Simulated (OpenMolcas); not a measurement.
**Pt⁵⁺ among point charges: CASSCF and CASPT2 levels and susceptibility**

Aim: the splitting of the states of Pt⁵⁺ in the field of 4 point charges, its lowest levels with spin-orbit coupling and its magnetic susceptibility.

The numbers are computed with OpenMolcas 26.06 (state-averaged CASSCF and CASPT2, spin-orbit coupling by RASSI with atomic mean-field integrals), except any that are marked as measured or tabulated.

## (1) The system

- Species: Pt⁵⁺ (platinum, Z = 78, 73 electrons)
- Basis: ANO-RCC-VDZP [7s6p4d2f], 59 functions
- Scalar Hamiltonian: DKH2, point nucleus
- Inactive shells: 1s 2s 2p 3s 3p 3d 4s 4p 4d 4f 5s 5p
- Active space: 5 electrons in 5 orbitals (5d)
- Some configurations of this space: 5d⁵
- Orbitals: optimised for each spin and parity, averaged over all roots

The outer shells:

5d5
```
5d [↑ ][↑ ][↑ ][↑ ][↑ ]
```

The ion sits among 4 point charges of -2.5 e arranged as a square (D4h), 2.04 Å from the ion.

Each step is its own input file, run in one work folder so that later steps find the files of earlier ones. Labels, J, g values, rates, χT and fits are worked out afterwards by a script from the matrices that RASSI stores. The input lists half of the charges; inversion (Group=XYZ) makes the rest.

## (2) GATEWAY and SEWARD: basis and integrals

File a.inp:

```
&GATEWAY
Coord
1

Pt 0.0 0.0 0.0
Basis=ANO-RCC-VDZP
Group=XYZ
NoMove
AngMom=0.0 0.0 0.0
AMFI
XField
2 Angstrom 0
2.040000 0.000000 0.000000 -2.500000
0.000000 2.040000 0.000000 -2.500000
&SEWARD
```

On the command line:

```sh
$ OMP_NUM_THREADS=1 MOLCAS_MEM=1689 MOLCAS_PROJECT=a pymolcas a.inp > a.log
```

Log:

```text
Basis set label: PT.ANO-RCC...7S6P4D2F.

      Electronic valence basis set:
      ------------------
      Associated Effective Charge  78.000000 au
      Associated Actual Charge     78.000000 au
      Nuclear Model: Point charge

      Shell  nPrim  nBasis  Cartesian Spherical Contaminant
         s      24       7        X
         p      21       6        X
         d      15       4                 X
         f      11       2                 X
                  Relativistic Douglas-Kroll-Hess integrals:
                    - DKH order of Hamiltonian: 2
                    - DKH order of Properties : 0
                  Atomic mean-field integrals
```

## (3) Reference wave functions, sextets of even parity, 1 root

File a.inp:

```
&RASSCF
FileOrb=start.orb
Symmetry=1
Spin=6
nActEl=5 0 0
Inactive=15 19
Ras2=5 0
CIRoot=1 1 1
SDav=1
CIMx=300
Iter=120 100
PrWF=0.3
OrbListing=Nothing
MaxOrb=0
>>> COPY $Project.JobIph JOB001
```

start.orb holds the contracted functions of the basis, ordered by shell, or the orbitals of the step before.

Log (excerpt; [...] marks lines left out):

```text
[...]
      Number of active orbitals                  5
[...]
      Spin quantum number                      2.5
[...]
      Active orbitals                            5   0
[...]
      Number of CSFs                             1
      Number of root(s) required                 1
[...]
      Convergence after  8 iterations
[...]
      Natural orbitals and occupation numbers for root  1
      sym 1:   1.000000   1.000000   1.000000   1.000000   1.000000
::    RASSCF root number  1 Total energy: -18403.30213560
```

## (4) Reference wave functions, quartets of even parity, 24 roots

File a.inp:

```
&RASSCF
FileOrb=start.orb
Symmetry=1
Spin=4
nActEl=5 0 0
Inactive=15 19
Ras2=5 0
CIRoot=24 24 1
SDav=24
CIMx=300
Iter=120 100
PrWF=0.3
OrbListing=Nothing
MaxOrb=0
>>> COPY $Project.JobIph JOB002
```

On the command line:

```sh
$ OMP_NUM_THREADS=1 MOLCAS_MEM=1689 MOLCAS_PROJECT=a pymolcas a.inp > a.log
```

Log (excerpt; [...] marks lines left out):

```text
[...]
      Number of active orbitals                  5
[...]
      Spin quantum number                      1.5
[...]
      Active orbitals                            5   0
[...]
      Number of CSFs                            24
      Number of root(s) required                24
[...]
      Convergence after  7 iterations
[...]
      Natural orbitals and occupation numbers for root  1
      sym 1:   1.000000   1.000000   1.943929   1.000000   0.056071
      Natural orbitals and occupation numbers for root  2
      sym 1:   1.003259   1.932278   1.009705   0.995878   0.058880
      Natural orbitals and occupation numbers for root  3
      sym 1:   1.003259   0.995878   1.009705   1.932278   0.058880
::    RASSCF root number  1 Total energy: -18403.24400469
::    RASSCF root number  2 Total energy: -18403.23189267
::    RASSCF root number  3 Total energy: -18403.23189267
[...]
::    RASSCF root number 21 Total energy: -18403.01282476
::    RASSCF root number 22 Total energy: -18403.00875514
::    RASSCF root number 23 Total energy: -18403.00875514
::    RASSCF root number 24 Total energy: -18402.97596948
```

## (5) Reference wave functions, doublets of even parity, 75 roots

File a.inp:

```
&RASSCF
FileOrb=start.orb
Symmetry=1
Spin=2
nActEl=5 0 0
Inactive=15 19
Ras2=5 0
CIRoot=75 75 1
SDav=75
CIMx=300
Iter=120 100
PrWF=0.3
OrbListing=Nothing
MaxOrb=0
>>> COPY $Project.JobIph JOB003
```

On the command line:

```sh
$ OMP_NUM_THREADS=1 MOLCAS_MEM=1689 MOLCAS_PROJECT=a pymolcas a.inp > a.log
```

Log (excerpt; [...] marks lines left out):

```text
[...]
      Number of active orbitals                  5
[...]
      Spin quantum number                      0.5
[...]
      Active orbitals                            5   0
[...]
      Number of CSFs                            75
      Number of root(s) required                75
[...]
      Convergence after  7 iterations
[...]
      Natural orbitals and occupation numbers for root  1
      sym 1:   1.630282   1.630282   1.141419   0.147135   0.450883
      Natural orbitals and occupation numbers for root  2
      sym 1:   1.566000   1.142321   1.624421   0.145120   0.522138
      Natural orbitals and occupation numbers for root  3
      sym 1:   0.522138   1.566000   1.624421   0.145120   1.142321
::    RASSCF root number  1 Total energy: -18403.17083237
::    RASSCF root number  2 Total energy: -18403.16796102
::    RASSCF root number  3 Total energy: -18403.16796102
[...]
::    RASSCF root number 27 Total energy: -18403.10153412
::    RASSCF root number 28 Total energy: -18403.10153412
::    RASSCF root number 29 Total energy: -18403.09462713
::    RASSCF root number 30 Total energy: -18403.08787840
```

## (6) State interaction with spin-orbit coupling

File a.inp:

```
&RASSI
NrOfJobIphs=3 1 24 75
1
1 2 3 4 5 6 7 8 9 10 11 12 13 14 15 16 17 18 19 20 21 22 23 24
1 2 3 4 5 6 7 8 9 10 11 12 13 14 15 16 17 18 19 20 21 22 23 24 25 26 27
28 29 30 31 32 33 34 35 36 37 38 39 40 41 42 43 44 45 46 47 48 49 50 51
52 53 54 55 56 57 58 59 60 61 62 63 64 65 66 67 68 69 70 71 72 73 74 75
IphNames
JOB001
JOB002
JOB003
EJob
SpinOrbit
DIPRint=1.0
SOCoupling=1000.0
Subsets=2
Property=9
'ANGMOM' 1 'ANGMOM' 2 'ANGMOM' 3 'MLTPL  1' 1 'MLTPL  1' 2 'MLTPL  1' 3
'AMFI' 1 'AMFI' 2 'AMFI' 3
SOProperty=3
'ANGMOM' 1 'ANGMOM' 2 'ANGMOM' 3
```

On the command line:

```sh
$ OMP_NUM_THREADS=1 MOLCAS_MEM=1689 MOLCAS_PROJECT=a pymolcas a.inp > a.log
```

Log:

```text
SPIN-FREE ENERGIES:
  (Shifted by EMIN (a.u.) =     -18403.3021356009)

 SF State       Relative EMIN(au)   Rel lowest level(eV)    D:o, cm**(-1)      L_eff

     1             0.0000000000        0.0000000000              0.0000         0.0
     2             0.0581309109        1.5818226692          12758.2602         3.2
     3             0.0702429283        1.9114074543          15416.5408         3.1
     4             0.0702429283        1.9114074543          15416.5408         3.1
     5             0.0891872529        2.4269087875          19574.3395         3.3
     6             0.1021021559        2.7783412002          22408.8330         2.9
     7             0.1021021559        2.7783412002          22408.8330         2.9
     8             0.1100722732        2.9952191418          24158.0716         3.3
     9             0.1258144463        3.4235854940          27613.0792         3.6
    10             0.1258144463        3.4235854940          27613.0792         3.6
    26             0.1313032281        3.5729428556          28817.7276         4.7
    11             0.1336077534        3.6356521831          29323.5124         4.0
    27             0.1341745835        3.6510764173          29447.9173         4.5
    28             0.1341745835        3.6510764173          29447.9173         4.5
    29             0.1353822308        3.6839381741          29712.9652         4.7
    12             0.1356626996        3.6915701190          29774.5210         3.9
    30             0.1368827608        3.7247696755          30042.2935         4.1
    31             0.1401184814        3.8128181166          30752.4520         4.8
    32             0.1401184814        3.8128181166          30752.4520         4.8
    33             0.1418594091        3.8601911728          31134.5415         5.2
    34             0.1422196536        3.8699939246          31213.6060         4.2
    13             0.1513224508        4.1176936561          33211.4391         3.1
    14             0.1525634605        4.1514632507          33483.8093         3.0
    35             0.1543448225        4.1999365809          33874.7730         3.2
    36             0.1543448225        4.1999365809          33874.7730         3.2
    15             0.1596995386        4.3456458268          35049.9974         2.1
    37             0.1643646701        4.4725905238          36073.8754         3.1
    38             0.1683182802        4.5801737354          36941.5925         4.9
    39             0.1683182802        4.5801737354          36941.5925         4.9
    40             0.1692769348        4.6062600559          37151.9929         4.0
    41             0.1708644450        4.6494584089          37500.4111         4.5
    42             0.1727685707        4.7012723093          37918.3184         5.4
    43             0.1732154434        4.7134323336          38016.3956         5.2
    44             0.1732154434        4.7134323336          38016.3956         5.2
    45             0.1780860909        4.8459694051          39085.3792         4.5
    16             0.1788177953        4.8658800946          39245.9697         2.2
    46             0.1819882831        4.9521534644          39941.8114         5.4
    47             0.1867682599        5.0822232578          40990.8950         4.8
    48             0.1892692857        5.1502796388          41539.8067         5.4
    17             0.1938061569        5.2737341924          42535.5348         2.0
Eigenvalues of complex Hamiltonian:
   -----------------------------------
  (Shifted by EMIN (a.u.) =     -18403.3021356009)

 SO State       Relative EMIN(au)   Rel lowest level(eV)    D:o, cm**(-1)     J-value

     1            -0.0353976044        0.0000000000              0.0000         2.5
     2            -0.0353976044        0.0000000000              0.0000         2.5
     3            -0.0304450515        0.1347658300           1086.9597         2.1
     4            -0.0304450515        0.1347658300           1086.9597         2.1
     5            -0.0251143634        0.2798212425           2256.9105         1.2
     6            -0.0251143634        0.2798212425           2256.9105         1.2
     7             0.0092717355        1.2155146614           9803.7869         2.8
     8             0.0092717355        1.2155146614           9803.7869         2.8
     9             0.0213470535        1.5441008039          12454.0129         3.4
    10             0.0213470535        1.5441008039          12454.0129         3.4
    11             0.0254012970        1.6544223909          13343.8165         2.6
    12             0.0254012970        1.6544223909          13343.8165         2.6
    13             0.0399937005        2.0515019173          16546.4789         2.8
    14             0.0399937005        2.0515019173          16546.4789         2.8
    15             0.0474926652        2.2555591419          18192.3114         3.2
    16             0.0474926652        2.2555591419          18192.3114         3.2
    17             0.0503078736        2.3321648667          18810.1782         3.1
    18             0.0503078736        2.3321648667          18810.1782         3.1
    19             0.0695371525        2.8554202002          23030.5171         3.4
    20             0.0695371525        2.8554202002          23030.5171         3.4
    21             0.0715607233        2.9104843686          23474.6396         1.7
    22             0.0715607233        2.9104843686          23474.6396         1.7
    23             0.0726153033        2.9391809528          23706.0931         3.0
    24             0.0726153033        2.9391809528          23706.0931         3.0
    25             0.0766667953        3.0494276662          24595.2928         3.1
    26             0.0766667953        3.0494276662          24595.2928         3.1
    27             0.0805859689        3.1560738128          25455.4520         2.8
    28             0.0805859689        3.1560738128          25455.4520         2.8
    29             0.0833723854        3.2318960688          26066.9997         2.2
    30             0.0833723854        3.2318960688          26066.9997         2.2
    31             0.0843220431        3.2577375704          26275.4255         2.9
    32             0.0843220431        3.2577375704          26275.4255         2.9
    33             0.0890327620        3.3859227607          27309.3088         3.8
    34             0.0890327620        3.3859227607          27309.3088         3.8
    35             0.0923878911        3.4772204747          28045.6745         3.7
    36             0.0923878911        3.4772204747          28045.6745         3.7
    37             0.0948995652        3.5455666094          28596.9233         4.7
    38             0.0948995652        3.5455666094          28596.9233         4.7
    39             0.1014384590        3.7234989732          30032.0446         2.7
    40             0.1014384590        3.7234989732          30032.0446         2.7
    41             0.1040791851        3.7953567927          30611.6170         2.5
Weights of the five most important spin-orbit-free states for each spin-orbit state.

 SO State  Total energy (au)           Spin-free states, spin, and weights
 -------------------------------------------------------------------------------------------------------
    1        -0.035398       1 2.5  0.6256    8 1.5  0.0516   16 1.5  0.0501    3 1.5  0.0455    4 1.5  0.0455
    2        -0.035398       1 2.5  0.6256    8 1.5  0.0516   16 1.5  0.0501    3 1.5  0.0455    4 1.5  0.0455
    3        -0.030445       1 2.5  0.7373    8 1.5  0.0398    4 1.5  0.0307    3 1.5  0.0307   16 1.5  0.0307
    4        -0.030445       1 2.5  0.7373    8 1.5  0.0398    4 1.5  0.0307    3 1.5  0.0307   16 1.5  0.0307
    5        -0.025114       1 2.5  0.8330   17 1.5  0.0258   18 1.5  0.0258    4 1.5  0.0220    3 1.5  0.0220
    6        -0.025114       1 2.5  0.8330   17 1.5  0.0258   18 1.5  0.0258    4 1.5  0.0220    3 1.5  0.0220
    7         0.009272       2 1.5  0.3542    1 2.5  0.1884    5 1.5  0.1321    3 1.5  0.0342    4 1.5  0.0342
    8         0.009272       2 1.5  0.3542    1 2.5  0.1884    5 1.5  0.1321    3 1.5  0.0342    4 1.5  0.0342
    9         0.021347       2 1.5  0.3924    4 1.5  0.1405    3 1.5  0.1405    1 2.5  0.0949    5 1.5  0.0333
   10         0.021347       2 1.5  0.3924    4 1.5  0.1405    3 1.5  0.1405    1 2.5  0.0949    5 1.5  0.0333
   11         0.025401       3 1.5  0.2568    4 1.5  0.2568    2 1.5  0.0985    6 1.5  0.0967    7 1.5  0.0967
   12         0.025401       3 1.5  0.2568    4 1.5  0.2568    2 1.5  0.0985    6 1.5  0.0967    7 1.5  0.0967
```

These steps: 22 s of run time, 1 thread, shared host.

Spin-free states, with their symmetry labels:

```csv
state,degeneracy,E (cm-1),free-ion L (%)
6A1,1,0,S (100)
4B1,1,12758,G (39)
4E,2,15417,G (45)
4B2,1,19574,G (49)
4E,2,22409,G (36)
4A2,1,24158,G (68)
4E,2,27613,G (80)
2A1,1,28818,G (40)
4A1,1,29324,G (100)
2E,2,29448,G (33)
2A2,1,29713,H (30)
4A1,1,29775,G (96)
2A1,1,30042,G (36)
2E,2,30752,I (34)
2B2,1,31135,I (50)
2B1,1,31214,G (32)
4B1,1,33211,D (50)
4B2,1,33484,D (56)
2E,2,33875,F (63)
4A1,1,35050,D (96)
2B2,1,36074,D (44)
2E,2,36942,I (52)
2A2,1,37152,F (61)
2A1,1,37500,I (44)
```

With spin-orbit coupling:

```csv
E (cm-1),Degeneracy,Label,2S+1,g
0.0,2,E1/2,6,1.74 5.38 5.38
1087,2,E3/2,6,1.56 1.56 5.04
2257,2,E3/2,6,1.57 1.57 9.05
9804,2,E1/2,4,0.61 2.76 2.76
12454,2,E3/2,4,0.42 3.98 3.98
13344,2,E1/2,4,2.57 2.57 3.04
16546,2,E3/2,4,0.43 0.43 1.22
18192,2,E3/2,4,0.78 2.95 2.95
18810,2,E1/2,4,0.48 0.48 6.02
23031,2,E1/2,4,0.02 2.34 2.34
23475,2,E3/2,4,0.14 0.14 0.25
23706,2,E3/2,4,2.72 2.72 3.01
24595,2,E1/2,4,2.09 2.09 7.96
25455,2,E1/2,4,0.74 0.74 2.71
26067,2,E1/2,4,0.02 0.02 3.32
26275,2,E3/2,4,0.69 2.39 2.39
27309,2,E3/2,4,1.06 2.69 2.69
28046,2,E1/2,4,0.12 0.12 1.58
28597,2,E1/2,4,1.31 2.67 2.67
30032,2,E3/2,4,1.15 1.15 4.95
30612,2,E1/2,4,1.47 1.47 2.72
30773,2,E3/2,4,1.16 2.12 2.12
32575,2,E3/2,4,0.47 0.47 3.87
33016,2,E3/2,4,1.82 1.82 5.33
```

The table of states holds 24 of 76 computed; the rest, higher up, is left out. Principal g values are given for doublets only; a zero marks a field direction without first-order Zeeman splitting.

Powder χT (cm³ K/mol): 1.91 at 2 K, 1.91 at 5 K, 1.92 at 10 K, 1.94 at 20 K, 2.01 at 50 K, 2.11 at 100 K, 2.22 at 150 K, 2.32 at 200 K, 2.42 at 250 K, 2.52 at 300 K.

Orbitals of the lowest block (energies include the constant potential of the surroundings):

```csv
shell,space,energy (hartree),mean occupation,⟨r²⟩ (bohr²)
1s,inactive,-2890.1392,2.000,0.000375
2s,inactive,-513.5488,2.000,0.00612
2p,inactive,-447.3146,6.000,0.00512
3s,inactive,-123.0439,2.000,0.0398
3p,inactive,-103.2958,6.000,0.0407
3d,inactive,-80.7886,10.000,0.0340
4s,inactive,-27.6894,2.000,0.195
4p,inactive,-21.0615,6.000,0.220
4d,inactive,-12.6319,10.000,0.253
4f,inactive,-3.2726,14.000,0.316
5s,inactive,-4.2722,2.000,1.03
5p,inactive,-2.3729,6.000,1.31
5d,RAS2,,5.000,2.20
```

[end of part 1 of 2]

Time and hardware: of two timed runs behind this, the shorter needed 6.4 s of wall time and the longer 22 s, on one thread (processor not recorded).
